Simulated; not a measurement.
# AlGaAs2: two normal modes frozen in, part 2 of 3

A grid of calculations on AlGaAs₂ (R3m, No. 160; 8 atoms in the cell), to see where the energy is lowest and how it rises around there.

DFT PBE, scalar-relativistic, plane waves, PAW. The steps go on from the part before.

**8. Point (−0.168 Å, −0.337 Å)**

The input, input.yaml:

```yaml
crystal:
  lattice:
    - [2.028655882, -3.5137350587, 0.0]
    - [2.028655882, 1.1712450196, 6.6234030866]
    - [-6.0859676461, -3.5137350587, 0.0]
  atoms:
    - { symbol: Al, position: [0.4793461789, 1.0271729712, 0.4901892802] }
    - { symbol: Al, position: [0.0206538211, 0.9712053306, 1.0092701538] }
    - { symbol: Ga, position: [0.5414806674, 0.4501094723, -0.0102219224] }
    - { symbol: Ga, position: [-0.0414806674, 0.5508657623, 0.5105470006] }
    - { symbol: As, position: [0.4621422924, 0.4027696327, 0.6154940185] }
    - { symbol: As, position: [0.0378577076, 0.3450283383, 0.1337719719] }
    - { symbol: As, position: [0.5218413295, 0.8296811745, 0.1165276422] }
    - { symbol: As, position: [-0.0218413295, 0.9231733181, 0.6344238554] }
basis:
  ecutwfc: 420
kpoints:
  mp_grid: { grid: [8, 4, 4] }
hamiltonian:
  xc: pbe
  pseudopotentials: { kind: paw, paw: { folder: soft_1 } }
scf:
  occupations: { method: gaussian, width: 0.05 }
output:
  forces: true
  stress: true
  eigenvalues: true
  write_density: true
  write_potential: true
  elf: true
  volumetric_format: npy
```

Started as:

```
$ dft run input.yaml --threads 2 --pin off --max-ram 4096MiB --backend cpu --events-out ev --progress --plain --runs-dir out
```

The program printed, cut to the lines that bear on the results:

```text
[...]
SCF converged after 9 iterations
Free energy (F): -28068.562597 eV
[...]
E sigma→0 (E₀):  -28068.562597 eV
Fermi energy:    6.899276 eV
[...]
--- Forces (eV/Å), atoms counted from 1 ---
  atom   1  Al     0.14764654     0.05501505    -0.20997050
  atom   2  Al     0.19621486     0.17558953    -0.01544728
  atom   3  Ga     0.15933250     0.33776756     0.23080672
[...]
  atom   5  As    -0.24105440    -0.39893106    -0.17100025
  atom   6  As    -0.14817514     0.10127269     0.35732860
  atom   7  As    -0.17128291     0.02992498     0.55066663
  atom   8  As    -0.15983387    -0.24052648    -0.24619122
[...]
--- Stress (GPa, compression-positive) ---
       -1.397197      -0.675444       0.345002
       -0.675443      -0.524888      -0.259236
        0.344997      -0.259232      -0.661877
  P = ⅓ Tr σ = -0.8613 GPa (-8.613 kbar)
--- Band table (eV; the first three rows and the last of 68) ---
[...]
```

Run time: 1.8 min. Hardware: 2 threads of Arm Neoverse N1, shared host; peak memory 0.74 GiB.

Density in a lattice plane of the grid's cell (edges 7.03 and 7.03 Å, at 0.021 of the third edge), which holds Al and As.

Ten even steps from '0' (0.02 e/Å³) to '9' (31.37 e/Å³):
```
000000000000000000000000
000000000000000000000000
000000000000000000000000
000000000000000000000000
000000000000000000000000
000000000000000000000012
100000000000000000000386
000000000000000000000363
000000000000033000000000
000000000000274000000000
000000000000110000000000
000000000000000000000000
000000000000000000000000
000000000000000000000000
000000000000000000000000
000000001210000000000000
000000039810000000000000
000000038400000000000000
000000001000000000000000
000000000000000000000000
```
Columns run along the first of these edges and rows up along the second, over one cell in 24 and 20 even steps from the bottom left corner. Atoms in the plane (fractional): Al at (0.97, 0.01), As at (0.35, 0.13).

ELF in the same plane.

Values, 12 rows by 12 columns:
```
0.52 0.40 0.25 0.33 0.39 0.23 0.06 0.01 0.03 0.17 0.28 0.31
0.86 0.52 0.09 0.04 0.04 0.03 0.02 0.02 0.02 0.14 0.61 0.89
0.68 0.61 0.18 0.02 0.02 0.06 0.11 0.13 0.11 0.32 0.70 0.73
0.37 0.61 0.19 0.02 0.07 0.22 0.31 0.24 0.28 0.63 0.57 0.10
0.62 0.60 0.10 0.04 0.16 0.32 0.23 0.11 0.29 0.75 0.47 0.17
0.66 0.31 0.04 0.05 0.18 0.25 0.05 0.03 0.30 0.72 0.61 0.63
0.22 0.06 0.02 0.04 0.18 0.26 0.20 0.25 0.33 0.40 0.40 0.38
0.03 0.02 0.04 0.19 0.54 0.69 0.55 0.37 0.12 0.05 0.04 0.04
0.11 0.14 0.43 0.67 0.67 0.70 0.71 0.34 0.03 0.01 0.03 0.07
0.28 0.52 0.84 0.67 0.09 0.29 0.60 0.22 0.02 0.04 0.15 0.31
0.05 0.78 0.89 0.56 0.12 0.55 0.58 0.10 0.02 0.11 0.38 0.27
0.14 0.63 0.76 0.60 0.60 0.63 0.31 0.03 0.03 0.20 0.38 0.01
```
Columns run along the first of these edges and rows up along the second, over one cell in 12 and 12 even steps from the bottom left corner. Atoms in the plane (fractional): Al at (0.97, 0.01), As at (0.35, 0.13).

Both are smooth fields of the valence electrons: close to the nuclei they are not physical.

The highest ELF values outside the cores: 0.93 on the Al–As line, 1.0 Å from Al; 0.79 on the As–Ga line, 1.1 Å from As.

That is 0.40 eV from the zero.

**9. Changing settings: n_extra_bands 2, ecutwfc left out**

Changes to input.yaml since step 8:

```diff
@@ -14,4 +14,2 @@
     - { symbol: As, position: [-0.0218413295, 0.9231733181, 0.6344238554] }
-basis:
-  ecutwfc: 420
 kpoints:
@@ -23,9 +21,6 @@
   occupations: { method: gaussian, width: 0.05 }
+  n_extra_bands: 2
 output:
   forces: true
+  eigenvalues: true
   stress: true
-  eigenvalues: true
-  write_density: true
-  write_potential: true
-  elf: true
-  volumetric_format: npy
```

Started as:

```
$ dft run input.yaml --threads 2 --pin off --max-ram 4096MiB --backend cpu --events-out ev --progress --plain --runs-dir out
```

The program printed, cut to the lines that bear on the results:

```text
Warning: RAYON_NUM_THREADS=2 ignored (pool sized by the plan → 2); use --threads N
scf.n_extra_bands = 2 over 46 filled bands (N_el = 92.0): the run solves 48 bands
[...]
Pseudopotentials: kind: paw
Pseudopotential: Al, paw, valence charge 3, recommended cutoff 420 eV (normal), <dir>
Pseudopotential: Ga, paw, valence charge 13, recommended cutoff 420 eV (normal), <dir>
Pseudopotential: As, paw, valence charge 15, recommended cutoff 420 eV (normal), <dir>
Functional definition: PBE
[...]
  atom   5  As    -0.24105852    -0.39893310    -0.17099615
  atom   6  As    -0.14817316     0.10127160     0.35733143
  atom   7  As    -0.17128578     0.02992578     0.55066740
  atom   8  As    -0.15982961    -0.24052394    -0.24618920
[...]
--- Stress (GPa, compression-positive) ---
       -1.397215      -0.675431       0.344994
       -0.675430      -0.524921      -0.259241
        0.344989      -0.259237      -0.661937
  P = ⅓ Tr σ = -0.8614 GPa (-8.614 kbar)
--- Band table (eV; the first three rows and the last of 68) ---
[...]
```

Wall time 68 s (2 threads of Arm Neoverse N1, shared host); peak memory 0.71 GiB.

| run | ending | energy change | pressure (GPa) | gap (eV) | force (eV/Å) | cycles | time |
| --- | --- | --- | --- | --- | --- | --- | --- |
| step 8 | converged | 0 | -0.9 | 0.35 | 0.58 | 9 | 1.8 min |
| variant | converged | 0.0 meV/atom | -0.9 | 0.35 | 0.58 | 9 | 68 s |

Energy and cycle count are those of the reference, so the change (band count) left the result and the number of cycles as they were.

**10. Point (−0.168 Å, 0.000 Å)**

The input, input.yaml:

```yaml
crystal:
  lattice:
    - [2.028655882, -3.5137350587, 0.0]
    - [2.028655882, 1.1712450196, 6.6234030866]
    - [-6.0859676461, -3.5137350587, 0.0]
  atoms:
    - { symbol: Al, position: [0.4793461789, 0.9991891509, 0.499729717] }
    - { symbol: Al, position: [0.0206538211, 0.9991891509, 0.999729717] }
    - { symbol: Ga, position: [0.5414806674, 0.5004876173, 0.0001625391] }
    - { symbol: Ga, position: [-0.0414806674, 0.5004876173, 0.5001625391] }
    - { symbol: As, position: [0.4621422924, 0.3738989855, 0.6246329952] }
    - { symbol: As, position: [0.0378577076, 0.3738989855, 0.1246329952] }
    - { symbol: As, position: [0.5218413295, 0.8764272463, 0.1254757488] }
    - { symbol: As, position: [-0.0218413295, 0.8764272463, 0.6254757488] }
basis:
  ecutwfc: 420
kpoints:
  mp_grid: { grid: [8, 4, 4] }
hamiltonian:
  xc: pbe
  pseudopotentials: { kind: paw, paw: { folder: soft_1 } }
scf:
  occupations: { method: gaussian, width: 0.05 }
output:
  forces: true
  stress: true
  eigenvalues: true
```

Started as:

```
$ dft run input.yaml --threads 2 --pin off --max-ram 4096MiB --backend cpu --events-out ev --progress --plain --runs-dir out
```

The program printed, cut to the lines that bear on the results:

```text
Warning: RAYON_NUM_THREADS=2 ignored (pool sized by the plan → 2); use --threads N
[...]
Pseudopotentials: kind: paw
Pseudopotential: Al, paw, valence charge 3, recommended cutoff 420 eV (normal), <dir>
Pseudopotential: Ga, paw, valence charge 13, recommended cutoff 420 eV (normal), <dir>
Pseudopotential: As, paw, valence charge 15, recommended cutoff 420 eV (normal), <dir>
Functional definition: PBE
[...]
Crystal: 8 atoms, lattice volume = 188.851 Å³
[...]
  atom   5  As     0.00543805    -0.20525718     0.01097278
  atom   6  As    -0.17503891     0.10733809     0.01097278
  atom   7  As    -0.07165026     0.07399800     0.00151998
  atom   8  As     0.02825901    -0.09904995     0.00151998
[...]
--- Stress (GPa, compression-positive) ---
       -0.263591      -0.083979       0.140335
       -0.083979      -0.166621       0.081023
        0.140339       0.081025      -0.066037
  P = ⅓ Tr σ = -0.1654 GPa (-1.654 kbar)
--- Band table (eV; the first three rows and the last of 50) ---
[...]
```

It took 56 s on 2 threads of Arm Neoverse N1, shared host; peak memory 0.66 GiB.

Energy on the map's scale: 0.07 eV.

**11. Point (−0.505 Å, −0.337 Å)**

The input, input.yaml:

```yaml
crystal:
  lattice:
    - [2.028655882, -3.5137350587, 0.0]
    - [2.028655882, 1.1712450196, 6.6234030866]
    - [-6.0859676461, -3.5137350587, 0.0]
  atoms:
    - { symbol: Al, position: [0.4380262646, 1.0271729712, 0.4901892802] }
    - { symbol: Al, position: [0.0619737354, 0.9712053306, 1.0092701538] }
    - { symbol: Ga, position: [0.6244666492, 0.4501094723, -0.0102219224] }
    - { symbol: Ga, position: [-0.1244666492, 0.5508657623, 0.5105470006] }
    - { symbol: As, position: [0.3864043831, 0.4027696327, 0.6154940185] }
    - { symbol: As, position: [0.1135956169, 0.3450283383, 0.1337719719] }
    - { symbol: As, position: [0.5655369661, 0.8296811745, 0.1165276422] }
    - { symbol: As, position: [-0.0655369661, 0.9231733181, 0.6344238554] }
basis:
  ecutwfc: 420
kpoints:
  mp_grid: { grid: [8, 4, 4] }
hamiltonian:
  xc: pbe
  pseudopotentials: { kind: paw, paw: { folder: soft_1 } }
scf:
  occupations: { method: gaussian, width: 0.05 }
output:
  forces: true
  stress: true
  eigenvalues: true
  write_density: true
  write_potential: true
  elf: true
  volumetric_format: npy
```

Started as:

```
$ dft run input.yaml --threads 2 --pin off --max-ram 4096MiB --backend cpu --events-out ev --progress --plain --runs-dir out
```

The program printed:

```text
[... 38 lines left out ...]
SCF 1 converged in 10 iterations: F = -28067.940783 eV  dr2 = 9.26e-9
SCF converged after 10 iterations
Free energy (F): -28067.940783 eV
Harris-Foulkes:  -28067.940783 eV  (|F-HF|=2.31e-9)
Internal energy: -28067.940766 eV  (E = F + TS)
E sigma→0 (E₀):  -28067.940774 eV
Entropy (-TS):   -0.000017 eV (-0.002 meV/atom)
Fermi energy:    7.038656 eV
--- Per-component energies (eV) ---
  E_band       = -1232.732184
  E_kinetic    = 653.285328
  E_local      = -12790.124661  (includes V_loc(G=0)·N_el)
  E_nonlocal   = -1741.136848
  E_hartree    = 7186.066583
  E_xc         = -480.828240
  E_vxc        = -461.441273  (∫ρ·V_xc dr)
  E_paw        = -12972.945675  (= ΣΔE_a)
  E_vpaw       = -1265.449268  (= ΣTr[D̂ρ^β])
  E_aug_tail   = -0.000455  (compensation charges beyond the density's cutoff)
  E_ewald      = -7922.256798
  E_smearing   = -0.000017  (= −TS)
  E_closure    = -0.000000  (closes the sum)
  Σ components = -28067.940783   (vs F -28067.940783, Δ=0.00e0)
--- Forces (eV/Å), atoms counted from 1 ---
  atom   1  Al     0.27138539     0.07855797    -0.21115415
  atom   2  Al     0.28910854     0.33000758     0.02087539
  atom   3  Ga     0.15862751     0.88105842     0.21971853
  atom   4  Ga     0.54620780    -0.24067812    -0.39659694
  atom   5  As    -0.21099065    -0.94498296    -0.22639388
  atom   6  As    -0.54752474     0.23969864     0.31571568
  atom   7  As    -0.37273605     0.20267677     0.56262316
  atom   8  As    -0.13408380    -0.54634201    -0.28479032
  max |Σ_I F_I| component: 6.00e-6 eV/Å
--- Stress (GPa, compression-positive) ---
       -1.941803      -0.386281       1.195472
       -0.386282      -1.299394      -0.568252
        1.195468      -0.568248      -0.885765
  P = ⅓ Tr σ = -1.3757 GPa (-13.757 kbar)
--- Band table (eV; the first three rows and the last of 68) ---
  k-point 0: bands = ["-28.3422", "-28.3408", "-28.3357", "-28.3312", "-28.3091", "-28.3065", "-28.3024", "-28.2967", "-28.2838", "-28.2782", "-28.2413", "-28.2222", "-28.2203", "-28.1870", "-28.1849", "-28.1137", "-28.1114", "-28.1047", "-28.0914", "-28.0859", "-8.0897", "-8.0695", "-8.0481", "-8.0177", "-8.0101", "-7.9981", "-7.9702", "-7.9532", "-7.9274", "-7.9169", "-5.4175", "-4.0253", "-3.8978", "-3.3584", "0.4550", "0.6635", "1.1467", "4.2724", "4.4743", "5.2309", "5.6003", "5.7815", "5.9160", "6.0789", "6.3934", "6.8472", "7.1292", "7.7010", "8.0254", "8.2644", "8.8197", "10.2363", "10.5653", "10.6680", "10.7832", "11.1285"]
  k-point 1: bands = ["-28.3422", "-28.3409", "-28.3357", "-28.3312", "-28.3091", "-28.3065", "-28.3024", "-28.2967", "-28.2838", "-28.2782", "-28.2413", "-28.2222", "-28.2203", "-28.1870", "-28.1849", "-28.1137", "-28.1114", "-28.1047", "-28.0914", "-28.0859", "-8.0911", "-8.0701", "-8.0473", "-8.0201", "-8.0088", "-7.9974", "-7.9688", "-7.9531", "-7.9269", "-7.9169", "-5.2666", "-4.3068", "-3.8849", "-3.4099", "0.5084", "1.0157", "1.6845", "3.8019", "4.5200", "4.9700", "5.0495", "5.2613", "5.7885", "5.8398", "6.1159", "6.3785", "7.8550", "8.0472", "8.3368", "8.8080", "9.1882", "10.4548", "10.5276", "10.6272", "10.9015", "11.5256"]
  k-point 2: bands = ["-28.3422", "-28.3409", "-28.3357", "-28.3312", "-28.3091", "-28.3065", "-28.3024", "-28.2967", "-28.2838", "-28.2782", "-28.2413", "-28.2222", "-28.2203", "-28.1870", "-28.1849", "-28.1137", "-28.1114", "-28.1047", "-28.0914", "-28.0859", "-8.0925", "-8.0707", "-8.0464", "-8.0222", "-8.0078", "-7.9966", "-7.9675", "-7.9531", "-7.9264", "-7.9169", "-4.8746", "-4.8192", "-3.8631", "-3.4644", "0.6024", "1.3338", "3.0614", "3.1609", "3.6327", "4.1498", "4.8324", "5.0536", "5.7778", "5.8033", "6.1345", "6.3539", "7.8422", "8.1957", "8.6649", "8.9290", "9.8868", "10.5446", "10.7193", "11.3205", "11.7680", "11.8709"]
  k-point 67: bands = ["-28.3424", "-28.3411", "-28.3351", "-28.3306", "-28.3090", "-28.3064", "-28.3021", "-28.2968", "-28.2836", "-28.2783", "-28.2411", "-28.2222", "-28.2204", "-28.1873", "-28.1840", "-28.1134", "-28.1112", "-28.1046", "-28.0915", "-28.0856", "-8.1103", "-8.0660", "-8.0442", "-8.0237", "-8.0058", "-7.9981", "-7.9809", "-7.9472", "-7.9253", "-7.9081", "-3.9493", "-3.8267", "-3.4398", "-3.3059", "0.2386", "0.2858", "1.0017", "1.0966", "4.2252", "4.2858", "4.4108", "4.5939", "5.1766", "5.5501", "5.6017", "6.0962", "7.2338", "7.4907", "7.9634", "8.2917", "8.5403", "8.9882", "10.6477", "10.8774", "11.3657", "11.5377"]
```

It took 2 min on 2 threads of Arm Neoverse N1, shared host; peak memory 0.75 GiB.

On the map this point reads 1.02 eV.

**12. The same system, input altered**

Changes to input.yaml since step 11:

```diff
@@ -15,3 +15,3 @@
 basis:
-  ecutwfc: 420
+  ecutwfc: "30 meV"
 kpoints:
@@ -23,9 +23,6 @@
   occupations: { method: gaussian, width: 0.05 }
+  max_iter: 100
 output:
   forces: true
+  eigenvalues: true
   stress: true
-  eigenvalues: true
-  write_density: true
-  write_potential: true
-  elf: true
-  volumetric_format: npy
```

Started as:

```
$ dft run input.yaml --threads 2 --pin off --max-ram 4096MiB --backend cpu --events-out ev --progress --plain --runs-dir out
```

The program printed:

```text
Error: inconsistent input (basis.ecutwfc, kpoints): the smallest per-k basis holds n_pw = 0 plane waves (k-point 1, counted from 0 among those solved) but the deck needs at least 47 band(s) per channel, and no run solves more bands than the smallest per-k basis has plane waves; raise basis.ecutwfc until the smallest per-k basis, which caps the automatic band count, holds at least 47 plane waves
```

Run time: 0.08 s. Hardware: 2 threads of Arm Neoverse N1, shared host; peak memory 0.064 GiB.

**13. Why it ended so**

The program refused the input before any cycle. The line that matters: «inconsistent input (basis.ecutwfc, kpoints): the smallest per-k basis holds n_pw = 0 plane waves (k-point 1, counted from 0 among those solved) but the deck needs at least 47 band(s) per channel ...»

Look at the input: basis.ecutwfc is 30 meV. A slip in the unit of the value. At this value the smallest basis holds 0 plane waves, fewer than the 47 bands to be solved.

Fix: set basis.ecutwfc to 420.

(Continued in part 3 of 3.)
